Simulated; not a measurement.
# Ge2H4+ (doublet): one geometry, many settings, part 2 of 2

Gaussian basis; the settings change from run to run.

### Step 8. CCSD on UHF/cc-pVDZ

Input file in.yaml:

```yaml
crystal:
  periodic: [false, false, false]
  atoms:
    - {symbol: Ge, position_ang: [-0.048538, 0.000000, 1.132423]}
    - {symbol: Ge, position_ang: [0.048538, 0.000000, -1.132423]}
    - {symbol: H, position_ang: [0.475581, -1.257455, 1.849196]}
    - {symbol: H, position_ang: [0.475581, 1.257455, 1.849196]}
    - {symbol: H, position_ang: [-0.475581, -1.257455, -1.849196]}
    - {symbol: H, position_ang: [-0.475581, 1.257455, -1.849196]}
basis:
  gaussian: {orbitals: cc-pVDZ}
total_charge: 1
magnetization: {spin_polarized: true, initial_magnetization: 1}
correlation: {method: ccsd, electrons: outside_noble_gas, diis_vectors: 12}
scf: {lower_state_search: full}
output: {forces: true}
```

Started as:

```sh
dft run in.yaml --threads 1 --pin off --events-out ev --progress --plain --max-ram 2393MiB
```

Standard output:

```text
Functional definition: HF
  name "HF"
  cite "Fock, Z. Phys. 61, 126 (1930) doi:10.1007/BF01340294"
  parent pbe
  exchange = exact_x
  correlation = 0
826 factors; integrals over basis functions are off by at most 8.6e-4 eV
mean field evaluation 1: about -112999.5026 eV, gradient 7.7e0 eV
mean field evaluation 2: about -112999.5075 eV, gradient 7.7e0 eV
mean field evaluation 4: about -113000.2395 eV, gradient 5.8e-1 eV
mean field evaluation 8: about -113000.2510 eV, gradient 3.6e-3 eV
mean field evaluation 16: about -112932.4609 eV, gradient 1.8e2 eV
mean field evaluation 32: about -113000.2510 eV, gradient 3.2e-2 eV
mean field evaluation 64: about -113000.2510 eV, gradient 2.8e-6 eV
mean field evaluation 96: about -112999.3799 eV, gradient 6.4e0 eV
mean field evaluation 128: about -112996.8341 eV, gradient 2.1e-2 eV
mean field -113000.25104015 eV, -4152.6826314045 hartree, gradient 6.0e-6 eV, S^2 0.774446; 7 other end points of the search recorded, 0 dependent functions left out
determinant -113000.25104015 eV, -4152.6826314045 hartree, with singles and doubles -113005.57623546 eV, -4152.8783287226 hartree
determinant -112996.83411631 eV, -4152.5570617694 hartree, with singles and doubles -113002.53981727 eV, -4152.7667424121 hartree
28 core orbitals not correlated: weight in the atoms' cores, before any rotation towards them, 0.999 or more for the frozen orbitals, at most 0.000 for the correlated occupied ones
reference -113000.25104015 eV, -4152.6826314045 hartree; 6, 5 occupied and 40, 41 virtual orbitals, 826 factors
second order -4.21792481 eV of doubles, -0.00000000 eV of singles
cycle   1  -5.32528032 eV  change   -8.5e-5 eV  update   6.1e-4
cycle   2  -5.32533449 eV  change   -5.4e-5 eV  update   4.0e-4
cycle   3  -5.32532618 eV  change    8.3e-6 eV  update   1.8e-4
cycle   4  -5.32530184 eV  change    2.4e-5 eV  update   6.5e-5
cycle   5  -5.32535946 eV  change   -5.8e-5 eV  update   1.6e-5
cycle   6  -5.32538399 eV  change   -2.5e-5 eV  update   4.9e-6
cycle   7  -5.32538614 eV  change   -2.2e-6 eV  update   1.6e-6
cycle   8  -5.32538464 eV  change    1.5e-6 eV  update   6.4e-7
the calculation of the forces begins
Total energy: -113005.57642480 eV, -4152.8783356805 hartree
Atom 0 at    -0.048538     0.000000     1.132423 Å, force     1.246320     0.000000     2.038176 eV/Å
Atom 1 at     0.048538     0.000000    -1.132423 Å, force    -1.246320     0.000000    -2.038176 eV/Å
Atom 2 at     0.475581    -1.257455     1.849196 Å, force    -0.405494    -0.102707     0.011162 eV/Å
Atom 3 at     0.475581     1.257455     1.849196 Å, force    -0.405494     0.102707     0.011162 eV/Å
Atom 4 at    -0.475581    -1.257455    -1.849196 Å, force     0.405494    -0.102707    -0.011163 eV/Å
Atom 5 at    -0.475581     1.257455    -1.849196 Å, force     0.405494     0.102707    -0.011163 eV/Å
Dipole moment:     0.000000    -0.000000     0.000000 e Å
```

It took 17 s on 1 thread of Arm Neoverse V1, shared host.

From the report: ⟨S²⟩ of the determinant 0.774 (pure doublet: 0.75); correlation -5.3254 eV; T1 0.017; largest double amplitude 0.04.

### Step 9. BCCD(T) on ROHF/cc-pVDZ

in.yaml: that of step 8 with these lines changed.

```diff
@@ -12,5 +12,4 @@
 total_charge: 1
-magnetization: {spin_polarized: true, initial_magnetization: 1}
-correlation: {method: ccsd, electrons: outside_noble_gas, diis_vectors: 12}
-scf: {lower_state_search: full}
-output: {forces: true}
+magnetization: {spin_polarized: false, initial_magnetization: 1}
+correlation: {method: bccd_t, electrons: outside_noble_gas}
+accuracy: high
```

Same command.

Standard output:

```text
Functional definition: HF
  name "HF"
  cite "Fock, Z. Phys. 61, 126 (1930) doi:10.1007/BF01340294"
  parent pbe
  exchange = exact_x
  correlation = 0
1627 factors; integrals over basis functions are off by at most 4.4e-9 eV
mean field evaluation 1: about -112999.4961 eV, gradient 1.0e1 eV
mean field evaluation 2: about -112999.5067 eV, gradient 1.0e1 eV
mean field evaluation 4: about -113000.1408 eV, gradient 2.8e-1 eV
mean field evaluation 8: about -113000.1410 eV, gradient 5.7e-4 eV
mean field evaluation 16: about -113000.1403 eV, gradient 3.1e-1 eV
mean field evaluation 32: about -112996.7613 eV, gradient 2.3e-3 eV
mean field -113000.14104542 eV, -4152.6785891725 hartree, gradient 1.3e-8 eV, S^2 0.750000; 3 other end points of the search recorded, 0 dependent functions left out
determinant -113000.14104542 eV, -4152.6785891725 hartree, with singles and doubles -113005.57136627 eV, -4152.8781497831 hartree
determinant -112996.76125432 eV, -4152.5543841405 hartree, with singles and doubles -113002.53927295 eV, -4152.7667224087 hartree
28 core orbitals not correlated: weight in the atoms' cores, before any rotation towards them, 0.999 or more for the frozen orbitals, at most 0.000 for the correlated occupied ones
reference -113000.14104542 eV, -4152.6785891725 hartree; 6, 5 occupied and 40, 41 virtual orbitals, 1627 factors
second order -4.30375159 eV of doubles, -0.05256213 eV of singles
cycle   1  -5.42883084 eV  change    1.5e-3 eV  update   2.5e-3
cycle   2  -5.42803401 eV  change    8.0e-4 eV  update   7.6e-4
cycle   3  -5.42770016 eV  change    3.3e-4 eV  update   3.5e-4
cycle   4  -5.42771646 eV  change   -1.6e-5 eV  update   1.3e-4
cycle   5  -5.42769539 eV  change    2.1e-5 eV  update   4.4e-5
cycle   6  -5.42769213 eV  change    3.3e-6 eV  update   1.5e-5
cycle   7  -5.42769327 eV  change   -1.1e-6 eV  update   6.7e-6
cycle   8  -5.42769408 eV  change   -8.0e-7 eV  update   2.9e-6
cycle   9  -5.42769342 eV  change    6.5e-7 eV  update   1.1e-6
cycle  10  -5.42769316 eV  change    2.6e-7 eV  update   3.8e-7
cycle  11  -5.42769321 eV  change   -4.8e-8 eV  update   1.3e-7
cycle  12  -5.42769323 eV  change   -2.0e-8 eV  update   5.0e-8
cycle  13  -5.42769323 eV  change  -5.2e-10 eV  update   2.5e-8
cycle  14  -5.42769330 eV  change   -7.3e-8 eV  update   6.3e-8
cycle  15  -5.42769332 eV  change   -1.7e-8 eV  update   2.0e-8
cycle  16  -5.42769332 eV  change   1.5e-10 eV  update   5.5e-9
cycle  17  -5.42769332 eV  change   7.7e-10 eV  update   1.9e-9
cycle  18  -5.42769332 eV  change   3.1e-10 eV  update  6.3e-10
perturbative correction -0.14369223 eV, -0.0052805919 hartree
Total energy: -113005.71243096 eV, -4152.8833338147 hartree
```

Wall time 14 s (1 thread of Arm Neoverse V1, shared host); peak memory 0.37 GiB.

From the report: correlation -5.5714 eV; largest double amplitude 0.04.

### Step 10. CCSDT(Q)/B/STO-3G

in.yaml: that of step 9 with these lines changed.

```diff
@@ -10,6 +10,6 @@
 basis:
-  gaussian: {orbitals: cc-pVDZ}
+  gaussian: {orbitals: STO-3G, point_charges: [{charge: -0.50, position_ang: [4.119, -0.751, -0.229]}]}
 total_charge: 1
 magnetization: {spin_polarized: false, initial_magnetization: 1}
-correlation: {method: bccd_t, electrons: outside_noble_gas}
-accuracy: high
+hamiltonian: {xc: {name: B3LYP}}
+correlation: {method: ccsdt_q_b, electrons: valence, diis_vectors: 2}
```

Launched as before.

Standard output:

```text
Functional definition: B3LYP
  name "B3LYP"
  cite "Stephens, Devlin, Chabalowski & Frisch, J. Phys. Chem. 98, 11623 (1994) doi:10.1021/j100096a001"
  cite "Becke, Phys. Rev. A 38, 3098 (1988) doi:10.1103/PhysRevA.38.3098"
  cite "Lee, Yang & Parr, Phys. Rev. B 37, 785 (1988) doi:10.1103/PhysRevB.37.785"
  cite "Vosko, Wilk & Nusair, Can. J. Phys. 58, 1200 (1980) doi:10.1139/p80-159"
  parameter a0 = 0.2
  parameter ax = 0.72
  parameter ac = 0.81
  exchange = (1 - a0 - ax)*slater_x + ax*b88_x + a0*exact_x
  correlation = (1 - ac)*vwn_rpa_c + ac*lyp_c
531 factors; integrals over basis functions are off by at most 3.2e-8 eV
mean field evaluation 1: about -111777.9989 eV, gradient 5.7e1 eV
mean field evaluation 2: about -111777.9909 eV, gradient 5.7e1 eV
mean field evaluation 4: about -111791.5383 eV, gradient 8.5e0 eV
mean field evaluation 8: about -111791.8993 eV, gradient 1.4e-1 eV
mean field evaluation 16: about -111791.9000 eV, gradient 1.7e-5 eV
mean field -111791.90000716 eV, -4108.2765499917 hartree, gradient 3.5e-6 eV, S^2 0.750000; 2 other end points of the search recorded, 0 dependent functions left out
mean field evaluation 32: about -111721.1617 eV, gradient 2.6e-1 eV
18 core orbitals not correlated: weight in the atoms' cores, before any rotation towards them, 0.999 or more for the frozen orbitals, at most 0.000 for the correlated occupied ones
reference -111719.44915111 eV, -4105.6140301407 hartree; 16, 15 occupied and 6, 7 virtual orbitals, 531 factors
second order -2.23989526 eV of doubles, -1.17851669 eV of singles
cycle   1  -3.63677550 eV  change   -2.7e-1 eV  update   9.1e-2
cycle   2  -4.00112696 eV  change   -3.6e-1 eV  update   5.7e-2
cycle   3  -4.21108773 eV  change   -2.1e-1 eV  update   2.3e-2
cycle   4  -4.21752723 eV  change   -6.4e-3 eV  update   1.1e-2
cycle   5  -4.23338023 eV  change   -1.6e-2 eV  update   6.3e-3
cycle   6  -4.22701816 eV  change    6.4e-3 eV  update   3.7e-3
cycle   7  -4.23265108 eV  change   -5.6e-3 eV  update   2.1e-3
cycle   8  -4.22891377 eV  change    3.7e-3 eV  update   1.5e-3
cycle   9  -4.22928633 eV  change   -3.7e-4 eV  update   9.1e-4
cycle  10  -4.22959552 eV  change   -3.1e-4 eV  update   7.1e-4
cycle  11  -4.22919850 eV  change    4.0e-4 eV  update   4.3e-4
cycle  12  -4.22987218 eV  change   -6.7e-4 eV  update   3.5e-4
cycle  13  -4.22960359 eV  change    2.7e-4 eV  update   2.6e-4
cycle  14  -4.22969457 eV  change   -9.1e-5 eV  update   1.7e-4
cycle  15  -4.22975832 eV  change   -6.4e-5 eV  update   1.5e-4
cycle  16  -4.22972484 eV  change    3.3e-5 eV  update   7.2e-5
cycle  17  -4.22979479 eV  change   -7.0e-5 eV  update   5.9e-5
cycle  18  -4.22978072 eV  change    1.4e-5 eV  update   3.8e-5
cycle  19  -4.22979256 eV  change   -1.2e-5 eV  update   3.9e-5
cycle  20  -4.22981155 eV  change   -1.9e-5 eV  update   3.2e-5
cycle  21  -4.22979888 eV  change    1.3e-5 eV  update   1.9e-5
cycle  22  -4.22981006 eV  change   -1.1e-5 eV  update   1.2e-5
cycle  23  -4.22980800 eV  change    2.1e-6 eV  update   8.4e-6
cycle  24  -4.22980986 eV  change   -1.9e-6 eV  update   8.6e-6
cycle  25  -4.22981527 eV  change   -5.4e-6 eV  update   6.8e-6
cycle  26  -4.22981216 eV  change    3.1e-6 eV  update   5.2e-6
cycle  27  -4.22981399 eV  change   -1.8e-6 eV  update   2.5e-6
perturbative correction -0.00372355 eV, -0.0001368380 hartree
WARN: these amplitudes may be one of several solutions (largest doubles amplitude 0.06, level shift 0.07 eV)
Total energy: -111723.68268865 eV, -4105.7696097757 hartree
```

It took 16 s on 1 thread of Arm Neoverse V1, shared host; peak memory 0.46 GiB.

From the report: correlation -4.2335 eV; T1 0.032; largest double amplitude 0.06. The orbitals are Kohn-Sham ones, so correlation energy and T1 don't compare with those on Hartree-Fock orbitals. The report flags that the cluster equations may have other roots.

### Step 11. The runs in one table

Where basis and cores are those of an earlier UCCSDT(Q)/cc-pVDZ run (-113005.7525 eV), and the state is the same kind, the miss against it is given. † marks a result that the program doubts.

| level | correlated | functions | energy (eV) | from UCCSDT(Q) (meV) | time |
| --- | --- | --- | --- | --- | --- |
| NEVPT2(1,2)/STO-3G † | all | 40 | -111721.3228 |  | 1.6 s |
| CCSD on UHF/cc-pVDZ | outside noble gas | 74 | -113005.5764 | 176.1 | 3.1 s |
| CASSCF(1,5)/STO-3G |  | 40 | -111719.3990 |  | 1.6 s |
| CCSD(T) on UHF/cc-pVDZ | outside noble gas | 74 | -113005.7136 | 38.9 | 13 s |
| HF/6-31G |  | 66 | -112982.8243 |  | 2.2 s |
| NEVPT4(SD)(3,5)/STO-3G | outside noble gas | 40 | -111721.8851 |  | 8 s |
| CCSD on UHF/cc-pVDZ | outside noble gas | 74 | -113005.5764 | 176.1 | 17 s |
| BCCD(T) on ROHF/cc-pVDZ | outside noble gas | 74 | -113005.7124 | 40.1 | 14 s |
| CCSDT(Q)/B/STO-3G (beside a point charge, on B3LYP orbitals) † | valence | 40 | -111723.6827 |  | 16 s |

### Step 12. Results

The summary covers parts 1 to 2.

| quantity | value |
| --- | --- |
| runs | 9 |
| quickest | CASSCF(1,5)/STO-3G, 1.6 s |
| slowest | CCSD on UHF/cc-pVDZ, 17 s |

What this shows: Total energies in different bases, with other cores or another treatment of relativity can't be set against each other. CCSD on UHF/cc-pVDZ took 11 times as long as CASSCF(1,5)/STO-3G; the jobs differ in more than the method. Among the correlated runs with a miss given, it spans +39 to +176 meV.
